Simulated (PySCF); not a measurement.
# 3-hydroxy-1-fluorobenzene: geometry, NMR shifts, spin-spin couplings and electronic excitations

What NMR shifts, spin-spin couplings and electronic excitations should 3-hydroxy-1-fluorobenzene (`Oc1cccc(F)c1`) show?

The runs use PySCF 2.14.0, with density-fitted response routines of our own; the level of theory stands in each step. All values are computed, except where a source is named. Atoms count from 0, in the outputs and in this text.

### 1 Starting geometry

13 atoms, charge 0, multiplicity 1; geometry from: GFN2-xTB.

Bonds of the start (Å): O0–C1 1.36, C1–C2 1.39, C2–C3 1.38, C3–C4 1.39, C4–C5 1.38, C5–F6 1.35, C5–C7 1.38, C7–C1 1.39, O0–H8 0.97, C2–H9 1.08, C3–H10 1.08, C4–H11 1.08, C7–H12 1.08.

### 2 Relaxing the molecule at PBE0-D3(BJ)/def2-SVP

Job settings and geometry (Å):

```
{"job": {"xc": "PBE0", "basis": "def2-SVP", "d3": "d3bj", "grid": 1, "kind": "geom"}, "charge": 0, "multiplicity": 1}
O      2.477870    -0.315850     0.002532
C      1.130698    -0.165488     0.000442
C      0.338141    -1.311351     0.013651
C     -1.038138    -1.201733     0.012303
C     -1.652460     0.040215    -0.000977
C     -0.849617     1.163832    -0.015076
F     -1.425049     2.384921    -0.030046
C      0.530690     1.088254    -0.014648
H      2.909913     0.546997    -0.008322
H      0.823947    -2.273324     0.025960
H     -1.643574    -2.094634     0.021867
H     -2.724992     0.143438    -0.000512
H      1.118181     1.995210    -0.024901
```

**Question.** This job is followed by: GIAO PBE0/pcSseg-1 NMR shielding, non-relativistic, gas phase; B3LYP/pcJ-1 indirect spin-spin coupling, non-relativistic, gas phase; TDDFT B3LYP/def2-SVPD, vertical, gas phase, core orbitals frozen in the response; GIAO WP04/pcSseg-2 NMR shielding, non-relativistic, gas phase. Predict these results of the whole session: point group; rotational constants (main isotopes); ¹³C shifts against TMS (PBE0/pcSseg-1); ¹H shifts against TMS (PBE0/pcSseg-1); ¹⁷O shifts against H2O (PBE0/pcSseg-1); ¹⁹F shifts against CFCl3 (PBE0/pcSseg-1); largest coupling of the table (B3LYP/pcJ-1); lowest singlet (B3LYP/def2-SVPD); brightest single state of those computed; lowest triplet; vertical ionisation energy (ΔSCF); range of the shift of O0.

**Answer**, as computed:

```
                                   quantity                                         value
                                point group                                            Cs
       rotational constants (main isotopes)                          3.76, 1.80, 1.22 GHz
     ¹³C shifts against TMS (PBE0/pcSseg-1)  171.3, 163.5, 137.0, 114.8, 111.2, 104.2 ppm
      ¹H shifts against TMS (PBE0/pcSseg-1)              7.32, 6.77, 6.65, 6.21, 3.91 ppm
     ¹⁷O shifts against H2O (PBE0/pcSseg-1)                                     127.8 ppm
   ¹⁹F shifts against CFCl3 (PBE0/pcSseg-1)                                    -109.6 ppm
   measured, and computed on the same scale                       F6 δ -112.2, -109.6 ppm
largest coupling of the table (B3LYP/pcJ-1)                      ¹J(C,F) C5–F6, -315.0 Hz
           lowest singlet (B3LYP/def2-SVPD)                   5.09 eV (244 nm), f = 0.028
   brightest single state of those computed                   state 8, 6.90 eV, f = 0.544
                             lowest triplet                                       4.08 eV
          vertical ionisation energy (ΔSCF)                                       8.71 eV
                   range of the shift of O0                            115.4 to 127.8 ppm
```

Over 3 steps the energy fell by 0.033 eV; of the close pairs, C5–F6 changed most, 1.350 to 1.332 Å. At PBE0/pcSseg-1: Shielding is most anisotropic at C3 (span 235 ppm, paramagnetic term -207 ppm). The one measured ¹⁹F shift is missed by +2.6 ppm (computed less measured, unscaled). Vibration, temperature and solvent are missing from the calculation, and it holds one conformer, so part of the miss against the measured shifts is not the functional's. NICS(1)zz of -26 ppm above the planar ring from C1 marks a diatropic (aromatic) ring current. Of the pairs tabulated at B3LYP/pcJ-1, C5–F6 couples most strongly (-315.0 Hz; Fermi contact -307.5 Hz). The 4 measured couplings differ from the computed sizes by 19.6 Hz on average; vibrational averaging and surroundings are not included. The first singlet state (HOMO→LUMO 0.77, HOMO−1→LUMO+1 0.21) lies at 5.09 eV and is weak; of the 10 states computed, the strongest absorption comes from state 8 at 6.90 eV. The lowest triplet lies 1.01 eV below the lowest singlet (triplets in Tamm-Dancoff, singlets in full TDDFT). The orbital energy would give 6.58 eV for ionisation, ΔSCF gives 8.71 eV. In ppm, O0 moves most: its shift spreads over 12.4 ppm, from 115.4 (WP04/pcSseg-2) to 127.8 (PBE0/pcSseg-1).

**Sources of the measured values.**

From G. Saielli, R. Bini, A. Bagno, Computational 19F NMR. 2. Organic compounds, RSC Adv. 2014, ESI (exp. from Berger-Braun-Kalinowski 1994 and Everett 1995): ¹⁹F shift of F6 against CFCl3 (phase not stated) -112.2 ppm.

Wall-clock times with 13 atoms in the input: PBE0/pcSseg-1 NMR shielding, 20 s; PBE0-D3(BJ)/def2-SVP geometry optimisation, 33 s; B3LYP/pcJ-1 indirect spin-spin coupling, 71 s; WP04/pcSseg-2 NMR shielding, 76 s; TDDFT B3LYP/def2-SVPD, 89 s. They ran on one thread (processor not recorded). This isn't a like-for-like benchmark.
